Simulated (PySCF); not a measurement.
# GeSb at other levels of theory, part 2 of 2

PySCF 2.14.0; each run moves one setting of the base script, with the edits that it forces. Earlier steps stand in the parts before.

**6. Wb97x (UKS)**

Run 4 changes functional: none (Hartree–Fock) → wb97x; SCF type: UHF → UKS; step after the SCF: none → analyze.

input.py reads:

```python
from pyscf import gto, dft

mol = gto.M(
    atom='Ge 0 0 0; Sb 0 0 2.904',
    basis='3-21g',
    charge=0,
    spin=1,
    verbose=4,
)
mf = dft.UKS(mol, xc='wb97x')
mf.kernel()
mf.analyze()
print('orbital energies (hartree):', [e[max(0, n-3):n+3].round(4) for e, n in zip(mf.mo_energy, mol.nelec)])
```

The run is started by

```sh
$ OMP_NUM_THREADS=1 python input.py
```

The log of the run:

```text
[... 20 set-up lines left out, the same as in an earlier log ...]
******** <class 'pyscf.dft.uks.UKS'> ********
method = UKS
[... 13 set-up lines left out, the same as in an earlier log ...]
XC library pyscf.dft.libxc version 7.0.0
    S. Lehtola, C. Steigemann, M. J.T. Oliveira, and M. A.L. Marques.,  SoftwareX 7, 1–5 (2018)
XC functionals = wb97x
    J.-D. Chai and M. Head-Gordon.,  J. Chem. Phys. 128, 084106 (2008)
radial grids:
    Treutler-Ahlrichs [JCP 102, 346 (1995); DOI:10.1063/1.469408] (M4) radial grids
[... 1 set-up line left out, the same as in an earlier log ...]
becke partition: Becke, JCP 88, 2547 (1988); DOI:10.1063/1.454033
pruning grids: <function nwchem_prune>
grids dens level: 3
symmetrized grids: False
atomic radii adjust function: <function treutler_atomic_radii_adjust>
small_rho_cutoff = 0
[... 1 set-up line left out, the same as in an earlier log ...]
tot grids = 42600
init E= -8338.79081446359
[... the frontier-level lines of each cycle are left out ...]

cycle= 1 E= -8355.15634653084  delta_E= -16.4  |g|= 0.235  |ddm|= 1.23
cycle= 2 E= -8355.01046563105  delta_E= 0.146  |g|= 0.439  |ddm|= 1.18
cycle= 3 E= -8355.22996514666  delta_E= -0.219  |g|= 0.0127  |ddm|= 0.726
cycle= 4 E= -8355.23042020215  delta_E= -0.000455  |g|= 0.00726  |ddm|= 0.0479
cycle= 5 E= -8355.23082927345  delta_E= -0.000409  |g|= 0.00609  |ddm|= 0.0392
cycle= 6 E= -8355.23111411768  delta_E= -0.000285  |g|= 0.00613  |ddm|= 0.0274
cycle= 7 E= -8355.23114674743  delta_E= -3.26e-05  |g|= 0.00615  |ddm|= 0.0031
cycle= 8 E= -8355.23096594815  delta_E= 0.000181  |g|= 0.00486  |ddm|= 0.0769
cycle= 9 E= -8355.23108804528  delta_E= -0.000122  |g|= 0.00392  |ddm|= 0.105
cycle= 10 E= -8355.23112634374  delta_E= -3.83e-05  |g|= 0.00278  |ddm|= 0.0297
cycle= 11 E= -8355.23113287257  delta_E= -6.53e-06  |g|= 0.00292  |ddm|= 0.0344
cycle= 12 E= -8355.2311444334  delta_E= -1.16e-05  |g|= 0.000206  |ddm|= 0.0187
cycle= 13 E= -8355.23114477177  delta_E= -3.38e-07  |g|= 6.94e-05  |ddm|= 0.00465
cycle= 14 E= -8355.23114481762  delta_E= -4.59e-08  |g|= 2.63e-05  |ddm|= 0.000844
cycle= 15 E= -8355.23114482258  delta_E= -4.96e-09  |g|= 9.1e-06  |ddm|= 0.000391
cycle= 16 E= -8355.23114482342  delta_E= -8.4e-10  |g|= 3.52e-06  |ddm|= 0.000151
Extra cycle  E= -8355.2311448234  delta_E= 2e-11  |g|= 4.49e-06  |ddm|= 1.62e-05
converged SCF energy = -8355.2311448234  <S^2> = 0.76072209  2S+1 = 2.0106935
**** SCF Summaries ****
Total Energy =                       -8355.231144823404975
Nuclear Repulsion Energy =             297.388845806280983
One-electron Energy =               -12145.256952260715479
Two-electron Energy =                 3492.636961631029862
Two-electron Coulomb Energy =         3737.969842397886168
DFT Exchange-Correlation Energy =     -245.332880766856164
**** MO energy ****
                             alpha | beta                alpha | beta
MO #1   energy= -1067.69968203263  | -1067.69910183521  occ= 1 | 1
MO #2   energy= -395.948023553748  | -395.947841534295  occ= 1 | 1
MO #3   energy= -159.546284411038  | -159.545867423295  occ= 1 | 1
MO #4   energy= -148.905976026281  | -148.904738628539  occ= 1 | 1
MO #5   energy= -148.905073883125  | -148.904686873381  occ= 1 | 1
MO #6   energy= -148.904848030091  | -148.904513447346  occ= 1 | 1
MO #7   energy= -49.5386395122854  | -49.5385111682071  occ= 1 | 1
MO #8   energy= -43.9631216371783  | -43.9628094151885  occ= 1 | 1
MO #9   energy= -43.9615783931479  | -43.9612799756055  occ= 1 | 1
MO #10  energy= -43.9606098973478  | -43.9605806340295  occ= 1 | 1
MO #11  energy= -31.5801860884449  | -31.579615048265   occ= 1 | 1
MO #12  energy= -27.0884330161206  | -27.0865750396304  occ= 1 | 1
MO #13  energy= -27.0864388820834  | -27.0860028389437  occ= 1 | 1
MO #14  energy= -27.0860542978926  | -27.0858343851906  occ= 1 | 1
MO #15  energy= -19.4814653584843  | -19.4803728043425  occ= 1 | 1
MO #16  energy= -19.4810800491191  | -19.4801639368235  occ= 1 | 1
MO #17  energy= -19.4808462801963  | -19.4800280291068  occ= 1 | 1
MO #18  energy= -19.4797440098218  | -19.4795672052565  occ= 1 | 1
MO #19  energy= -19.4796456341984  | -19.4794714972012  occ= 1 | 1
MO #20  energy= -6.25014173579984  | -6.24985089305558  occ= 1 | 1
MO #21  energy= -5.3680800103935   | -5.36629390903653  occ= 1 | 1
MO #22  energy= -4.40681182315116  | -4.40634155178774  occ= 1 | 1
MO #23  energy= -4.40005491297661  | -4.39959352698988  occ= 1 | 1
MO #24  energy= -4.39582776151877  | -4.39580116500915  occ= 1 | 1
MO #25  energy= -3.84672742655655  | -3.84270945887717  occ= 1 | 1
MO #26  energy= -3.84118484576389  | -3.84032471007259  occ= 1 | 1
MO #27  energy= -3.84027488682657  | -3.8398497237575   occ= 1 | 1
MO #28  energy= -1.49434332539273  | -1.4908565383634   occ= 1 | 1
MO #29  energy= -1.49313932865796  | -1.4903960448108   occ= 1 | 1
MO #30  energy= -1.49225279034906  | -1.48977274386545  occ= 1 | 1
MO #31  energy= -1.48811337234244  | -1.48782021422498  occ= 1 | 1
MO #32  energy= -1.48784036186783  | -1.48752997514715  occ= 1 | 1
MO #33  energy= -1.20175472755834  | -1.20143798485279  occ= 1 | 1
MO #34  energy= -1.20058145529997  | -1.20022377661574  occ= 1 | 1
MO #35  energy= -1.19731172572871  | -1.1971313813967   occ= 1 | 1
MO #36  energy= -1.19215073529433  | -1.1920171858661   occ= 1 | 1
MO #37  energy= -1.19179130988234  | -1.19164458318441  occ= 1 | 1
MO #38  energy= -0.635418038067059 | -0.614501332866913 occ= 1 | 1
MO #39  energy= -0.531381257836452 | -0.516637634339403 occ= 1 | 1
MO #40  energy= -0.296940982741424 | -0.2907111181386   occ= 1 | 1
MO #41  energy= -0.29264678218398  | -0.260633894092472 occ= 1 | 1
MO #42  energy= -0.264008633057714 | -0.0778245875912646 occ= 1 | 0
MO #43  energy= -0.047799226177078 | -0.0403763563596746 occ= 0 | 0
MO #44  energy= -0.0461067372896298 | -0.0164209917178303 occ= 0 | 0
MO #45  energy= 0.0381955877171759 | 0.0413149666322531 occ= 0 | 0
MO #46  energy= 0.312621742204029  | 0.309886118001544  occ= 0 | 0
MO #47  energy= 0.368565175293465  | 0.363089774696689  occ= 0 | 0
MO #48  energy= 0.374369284196893  | 0.372154178409734  occ= 0 | 0
MO #49  energy= 0.374702714479366  | 0.373005613254516  occ= 0 | 0
MO #50  energy= 0.404855341898207  | 0.400101601701511  occ= 0 | 0
MO #51  energy= 0.413288799555548  | 0.410567037307901  occ= 0 | 0
MO #52  energy= 0.417323272233698  | 0.411250754166669  occ= 0 | 0
MO #53  energy= 0.445861204350025  | 0.438400195198697  occ= 0 | 0

To work with the spin densities directly, `use mulliken_meta_spin()` only printing them here.

 ** Mulliken spin pop alpha/beta on meta-lowdin orthogonal AOs **
 ** Mulliken Spin Density (per AO)  **
spin_pop of  0 Ge 1s        0.00000
spin_pop of  0 Ge 2s        0.00000
spin_pop of  0 Ge 3s        0.00000
spin_pop of  0 Ge 4s        0.00165
spin_pop of  0 Ge 5s       -0.00005
spin_pop of  0 Ge 2px       0.00000
spin_pop of  0 Ge 2py       0.00000
spin_pop of  0 Ge 2pz      -0.00000
spin_pop of  0 Ge 3px       0.00002
spin_pop of  0 Ge 3py       0.00001
spin_pop of  0 Ge 3pz      -0.00000
spin_pop of  0 Ge 4px       0.12509
spin_pop of  0 Ge 4py       0.10840
spin_pop of  0 Ge 4pz      -0.02736
spin_pop of  0 Ge 5px       0.00040
spin_pop of  0 Ge 5py       0.00019
spin_pop of  0 Ge 5pz      -0.00005
spin_pop of  0 Ge 3dxy     -0.00000
spin_pop of  0 Ge 3dyz      0.00001
spin_pop of  0 Ge 3dz^2     0.00001
spin_pop of  0 Ge 3dxz      0.00003
spin_pop of  0 Ge 3dx2-y2   -0.00000
spin_pop of  1 Sb 1s       -0.00000
spin_pop of  1 Sb 2s       -0.00000
spin_pop of  1 Sb 3s       -0.00000
spin_pop of  1 Sb 4s        0.00000
spin_pop of  1 Sb 5s        0.00104
spin_pop of  1 Sb 6s        0.00012
spin_pop of  1 Sb 2px       0.00000
spin_pop of  1 Sb 2py       0.00000
spin_pop of  1 Sb 2pz       0.00000
spin_pop of  1 Sb 3px       0.00002
spin_pop of  1 Sb 3py       0.00001
spin_pop of  1 Sb 3pz       0.00000
spin_pop of  1 Sb 4px       0.00013
spin_pop of  1 Sb 4py       0.00004
spin_pop of  1 Sb 4pz       0.00001
spin_pop of  1 Sb 5px       0.57550
spin_pop of  1 Sb 5py       0.19049
spin_pop of  1 Sb 5pz       0.02449
spin_pop of  1 Sb 6px      -0.00009
spin_pop of  1 Sb 6py      -0.00027
spin_pop of  1 Sb 6pz       0.00016
spin_pop of  1 Sb 3dxy     -0.00000
spin_pop of  1 Sb 3dyz      0.00000
spin_pop of  1 Sb 3dz^2    -0.00000
spin_pop of  1 Sb 3dxz      0.00000
spin_pop of  1 Sb 3dx2-y2   -0.00000
spin_pop of  1 Sb 4dxy      0.00000
spin_pop of  1 Sb 4dyz      0.00000
spin_pop of  1 Sb 4dz^2    -0.00002
spin_pop of  1 Sb 4dxz      0.00000
spin_pop of  1 Sb 4dx2-y2    0.00000
 ** Mulliken Spin Density (per atom)  **
spin density of  0 Ge =      0.20836
spin density of  1 Sb =      0.79164
 ** Mulliken pop alpha/beta on meta-lowdin orthogonal AOs **
 ** Mulliken pop       alpha | beta **
pop of  0 Ge 1s        1.00000 | 1.00000
pop of  0 Ge 2s        0.99999 | 0.99999
pop of  0 Ge 3s        0.99979 | 0.99979
pop of  0 Ge 4s        0.96469 | 0.96304
pop of  0 Ge 5s        0.00201 | 0.00206
pop of  0 Ge 2px       0.99999 | 0.99999
pop of  0 Ge 2py       0.99999 | 0.99999
pop of  0 Ge 2pz       0.99999 | 0.99999
pop of  0 Ge 3px       0.99978 | 0.99977
pop of  0 Ge 3py       0.99980 | 0.99979
pop of  0 Ge 3pz       0.99983 | 0.99984
pop of  0 Ge 4px       0.22348 | 0.09839
pop of  0 Ge 4py       0.33896 | 0.23055
pop of  0 Ge 4pz       0.50229 | 0.52965
pop of  0 Ge 5px       0.00131 | 0.00090
pop of  0 Ge 5py       0.00215 | 0.00196
pop of  0 Ge 5pz       0.00037 | 0.00042
pop of  0 Ge 3dxy      1.00000 | 1.00000
pop of  0 Ge 3dyz      0.99993 | 0.99992
pop of  0 Ge 3dz^2     0.99920 | 0.99919
pop of  0 Ge 3dxz      0.99993 | 0.99991
pop of  0 Ge 3dx2-y2    1.00000 | 1.00000
pop of  1 Sb 1s        1.00000 | 1.00000
pop of  1 Sb 2s        0.99998 | 0.99998
pop of  1 Sb 3s        0.99988 | 0.99988
pop of  1 Sb 4s        0.99950 | 0.99950
pop of  1 Sb 5s        0.96406 | 0.96302
pop of  1 Sb 6s        0.00271 | 0.00259
pop of  1 Sb 2px       0.99999 | 0.99999
pop of  1 Sb 2py       0.99999 | 0.99999
pop of  1 Sb 2pz       0.99999 | 0.99999
pop of  1 Sb 3px       0.99993 | 0.99991
pop of  1 Sb 3py       0.99992 | 0.99992
pop of  1 Sb 3pz       0.99992 | 0.99992
pop of  1 Sb 4px       0.99967 | 0.99954
pop of  1 Sb 4py       0.99964 | 0.99960
pop of  1 Sb 4pz       0.99965 | 0.99964
pop of  1 Sb 5px       0.77537 | 0.19987
pop of  1 Sb 5py       0.65887 | 0.46837
pop of  1 Sb 5pz       0.56509 | 0.54060
pop of  1 Sb 6px       0.00057 | 0.00066
pop of  1 Sb 6py       0.00078 | 0.00104
pop of  1 Sb 6pz       0.00126 | 0.00111
pop of  1 Sb 3dxy      1.00000 | 1.00000
pop of  1 Sb 3dyz      1.00000 | 1.00000
pop of  1 Sb 3dz^2     0.99999 | 0.99999
pop of  1 Sb 3dxz      1.00000 | 1.00000
pop of  1 Sb 3dx2-y2    1.00000 | 1.00000
pop of  1 Sb 4dxy      1.00000 | 1.00000
pop of  1 Sb 4dyz      0.99997 | 0.99997
pop of  1 Sb 4dz^2     0.99981 | 0.99983
pop of  1 Sb 4dxz      0.99996 | 0.99996
pop of  1 Sb 4dx2-y2    1.00000 | 1.00000
In total            42.00000 | 41.00000
 ** Mulliken atomic charges   ( Nelec_alpha | Nelec_beta ) **
charge of  0Ge =      0.14139  (    16.03349     15.82513 )
charge of  1Sb =     -0.14139  (    25.96651     25.17487 )
Dipole moment(X, Y, Z, Debye):  0.00000, -0.00000, -1.84215
orbital energies (hartree): [array([-0.2969, -0.2926, -0.264 , -0.0478, -0.0461,  0.0382]), array([-0.5166, -0.2907, -0.2606, -0.0778, -0.0404, -0.0164])]
```

It took 14 s on 1 thread of Intel Xeon Platinum 8175M at 2.50GHz, shared host; peak memory 0.22 GiB.

Result: E(SCF) = -8355.231145 Eh, ⟨S²⟩ = 0.761, μ = 1.84 D.

**7. All runs together**

This closing draws on all 2 parts.

```tsv
run	E(SCF) (hartree)	from base (eV)	cycles	gap, α spin (eV)	SCF dipole (D)	after the SCF
base	-8350.951356	0	18	6.22	2.27	n/a
gradient	-8350.951356	0.0000	18	6.22	2.27	n/a
MP2	-8350.951356	0.0000	18	6.22	2.27	MP2 correlation -2.549 eV, core frozen
population analysis	-8350.951356	0.0000	18	6.22	2.27	n/a
wb97x (UKS)	-8355.231145	not comparable	16	5.88	1.84	n/a
```

Wall time on 1 thread of Intel Xeon Platinum 8175M at 2.50GHz, shared host, start-up included: base 2.1 s; gradient 5.8 s; MP2 2 s; population analysis 2 s; wb97x (UKS) 14 s.

In words: Total energies of different functionals can't be compared with each other; differences within one functional can. The dearest run is “wb97x (UKS)”, at 14 s against 2.1 s.
